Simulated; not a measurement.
# CH3BiF2O: single points with varied inputs, part 2 of 2

Gaussian basis; the settings change from run to run.

**9. B2GP-PLYP/x2c-TZVPPall**

This run has charge +1, multiplicity 2.

in.yaml

```yaml
crystal:
  periodic: [false, false, false]
  atoms:
    - {symbol: C, position_ang: [0.360786, 0.016435, 1.051254]}
    - {symbol: O, position_ang: [0.829322, -0.766225, -0.032535]}
    - {symbol: Bi, position_ang: [0.023593, -0.624496, -1.877783]}
    - {symbol: F, position_ang: [-1.888711, -0.711919, -1.288306]}
    - {symbol: F, position_ang: [0.023123, 1.376725, -1.961118]}
    - {symbol: H, position_ang: [0.474108, 1.086708, 0.853637]}
    - {symbol: H, position_ang: [0.960605, -0.243623, 1.926782]}
    - {symbol: H, position_ang: [-0.690727, -0.190606, 1.272268]}
basis:
  gaussian: {orbitals: x2c-TZVPPall}
total_charge: 1
magnetization: {spin_polarized: true, initial_magnetization: 1}
hamiltonian: {xc: {name: B2GP-PLYP}}
output: {forces: true}
```

On the command line:

```console
$ dft run in.yaml --threads 4 --pin off --events-out ev --progress --plain --max-ram 10444MiB
```

Log:

```text
Functional definition: B2GP-PLYP
  name "B2GP-PLYP"
  cite "Karton, Tarnopolsky, Lamère, Schatz & Martin, J. Phys. Chem. A 112, 12868 (2008) doi:10.1021/jp801805p"
  cite "Becke, Phys. Rev. A 38, 3098 (1988) doi:10.1103/PhysRevA.38.3098"
  cite "Lee, Yang & Parr, Phys. Rev. B 37, 785 (1988) doi:10.1103/PhysRevB.37.785"
  parameter a = 0.65
  parameter c = 0.36
  exchange = (1 - a)*b88_x + a*exact_x
  correlation = (1 - c)*lyp_c + c*(mp2_os + mp2_ss)
1893 factors; integrals over basis functions are off by at most 1.0e-3 eV
mean field evaluation 1: about -594606.6887 eV, gradient 6.6e1 eV
mean field evaluation 2: about -594606.6933 eV, gradient 6.6e1 eV
mean field evaluation 4: about -594622.1927 eV, gradient 5.9e0 eV
mean field evaluation 8: about -594622.8659 eV, gradient 8.8e-1 eV
mean field evaluation 16: about -594622.9142 eV, gradient 1.4e-2 eV
mean field evaluation 32: about -594623.3245 eV, gradient 3.2e-3 eV
mean field -594623.32451462 eV, -21852.0041257468 hartree, gradient 6.7e-6 eV, S^2 0.759283; 3 other end points of the search recorded, 0 dependent functions left out
38 core orbitals not correlated: weight in the atoms' cores, before any rotation towards them, 1.000 or more for the frozen orbitals, at most 0.000 for the correlated occupied ones
reference -594623.32462060 eV, -21852.0041296414 hartree; 21, 20 occupied and 190, 191 virtual orbitals, 1893 factors
second order -40.59843495 eV of doubles, -0.00000000 eV of singles
the calculation of the forces begins
Total energy: -594637.94005718 eV, -21852.5412370291 hartree
Relativity: scalar
Atom 0 at     0.360786     0.016435     1.051254 Å, force     1.645643    -1.151475     1.001786 eV/Å
Atom 1 at     0.829322    -0.766225    -0.032535 Å, force     0.459339     1.040000     4.536339 eV/Å
Atom 2 at     0.023593    -0.624496    -1.877783 Å, force    -2.297302     0.574082    -4.730225 eV/Å
Atom 3 at    -1.888711    -0.711919    -1.288306 Å, force     0.854860    -0.011083     0.178789 eV/Å
Atom 4 at     0.023123     1.376725    -1.961118 Å, force     0.181925    -0.744427     0.415063 eV/Å
Atom 5 at     0.474108     1.086708     0.853637 Å, force    -0.278996     0.205964    -0.592901 eV/Å
Atom 6 at     0.960605    -0.243623     1.926782 Å, force    -0.145606     0.037552    -0.268592 eV/Å
Atom 7 at    -0.690727    -0.190606     1.272268 Å, force    -0.419863     0.049386    -0.540258 eV/Å
Dipole moment:     0.713553    -0.366338     0.884423 e Å
```

Run time: 2 min. Hardware: 4 threads of Arm Neoverse V1, shared host; peak memory 1.6 GiB.

Largest force 5.290 eV/Å, ⟨S²⟩ 0.759.

**10. PBE0-DH/def2-TZVPP**

Set apart from the defaults: charge +1, multiplicity 2.

Changes to in.yaml since step 9:

```diff
@@ -12,6 +12,6 @@
 basis:
-  gaussian: {orbitals: x2c-TZVPPall}
+  gaussian: {orbitals: def2-TZVPP}
 total_charge: 1
 magnetization: {spin_polarized: true, initial_magnetization: 1}
-hamiltonian: {xc: {name: B2GP-PLYP}}
+hamiltonian: {xc: {name: PBE0-DH}}
 output: {forces: true}
```

Launched as before.

Log:

```text
Functional definition: PBE0-DH
  name "PBE0-DH"
  cite "Brémond & Adamo, J. Chem. Phys. 135, 024106 (2011) doi:10.1063/1.3604569"
  cite "Perdew, Burke & Ernzerhof, Phys. Rev. Lett. 77, 3865 (1996) doi:10.1103/PhysRevLett.77.3865"
  parameter a = 1/2
  parameter c = 1/8
  exchange = (1 - a)*pbe_x + a*exact_x
  correlation = (1 - c)*pbe_c + c*(mp2_os + mp2_ss)
1505 factors; integrals over basis functions are off by at most 1.0e-3 eV
mean field evaluation 1: about -14367.6165 eV, gradient 6.9e1 eV
mean field evaluation 2: about -14367.6875 eV, gradient 6.9e1 eV
mean field evaluation 4: about -14383.1303 eV, gradient 1.8e1 eV
mean field evaluation 8: about -14385.2216 eV, gradient 2.1e0 eV
mean field evaluation 16: about -14385.3683 eV, gradient 7.0e-2 eV
mean field evaluation 32: about -14385.7322 eV, gradient 6.6e-2 eV
mean field evaluation 64: about -14370.0386 eV, gradient 4.5e1 eV
mean field evaluation 96: about -14385.3599 eV, gradient 4.5e-1 eV
mean field -14385.73237507 eV, -528.6659137841 hartree, gradient 2.0e-6 eV, S^2 0.757905; 4 other end points of the search recorded, 0 dependent functions left out
8 core orbitals not correlated: weight in the atoms' cores, before any rotation towards them, 1.000 or more for the frozen orbitals, at most 0.000 for the correlated occupied ones
reference -14385.73239309 eV, -528.6659144464 hartree; 21, 20 occupied and 187, 188 virtual orbitals, 1505 factors
second order -42.97235900 eV of doubles, -0.00000000 eV of singles
the calculation of the forces begins
Total energy: -14391.10393796 eV, -528.8633150796 hartree
Atom 0 at     0.360786     0.016435     1.051254 Å, force     1.700113    -1.292002     0.727963 eV/Å
Atom 1 at     0.829322    -0.766225    -0.032535 Å, force     0.280466     1.198654     4.517578 eV/Å
Atom 2 at     0.023593    -0.624496    -1.877783 Å, force    -2.542336     0.898942    -4.418474 eV/Å
Atom 3 at    -1.888711    -0.711919    -1.288306 Å, force     1.214501     0.014713     0.080013 eV/Å
Atom 4 at     0.023123     1.376725    -1.961118 Å, force     0.176870    -1.117020     0.444680 eV/Å
Atom 5 at     0.474108     1.086708     0.853637 Å, force    -0.275307     0.222437    -0.585302 eV/Å
Atom 6 at     0.960605    -0.243623     1.926782 Å, force    -0.122375     0.025966    -0.239663 eV/Å
Atom 7 at    -0.690727    -0.190606     1.272268 Å, force    -0.431932     0.048309    -0.526794 eV/Å
Dipole moment:     0.723113    -0.373081     0.890557 e Å
```

It took 55 s on 4 threads of Arm Neoverse V1, shared host; peak memory 1.1 GiB.

Largest force 5.176 eV/Å, ⟨S²⟩ 0.758.

**11. The runs in one table**

| level | charge | multiplicity | geometry | functions | energy (eV) | time |
| --- | --- | --- | --- | --- | --- | --- |
| RPBE/def2-mTZVPP | 0 | 3 | relaxed | 142 | -14409.406 | 31 s |
| PBE-QIDH/x2c-TZVPPall | 0 | 1 | shaken | 249 | -594639.881 | 37 s |
| r2SCAN0/def2-mTZVP | 0 | 1 | relaxed | 126 | -14414.173 | 4.2 s |
| wB97X/def2-SVPD | 0 | 1 | scaled | 145 | -14407.608 | 4 s |
| LC-wPBE/x2c-TZVPPall | 0 | 1 | relaxed | 249 | -594702.679 | 11 s |
| SPW92/x2c-TZVPPall | 0 | 1 | shaken | 249 | -594304.314 | 3.4 s |
| revPBE/def2-SVPD | 0 | 3 | relaxed | 145 | -14396.750 | 46 s |
| B2GP-PLYP/x2c-TZVPPall | 1 | 2 | relaxed | 249 | -594637.940 | 2 min |
| PBE0-DH/def2-TZVPP | 1 | 2 | relaxed | 216 | -14391.104 | 55 s |

**12. Results**

What follows sums up all 2 parts.

| quantity | value |
| --- | --- |
| runs | 9 |
| quickest | SPW92/x2c-TZVPPall, 3.4 s |
| slowest | B2GP-PLYP/x2c-TZVPPall, 2 min |
| spread of total energies, same state and geometry | 580288.5 eV |
| dipole, same state and geometry | 3.35 to 3.48 D |

In words: B2GP-PLYP/x2c-TZVPPall took 34 times as long as SPW92/x2c-TZVPPall. The jobs differ in tasks and options as well as level. The totals spread over 580289 eV; they can't be compared across methods or bases. At the PBE0-D4/def2-TZVP geometry and in the same state, runs without warnings or point charges leave forces up to 0.63 eV/Å (r2SCAN0/def2-mTZVP), against 6.7 eV/Å where the atoms were moved.
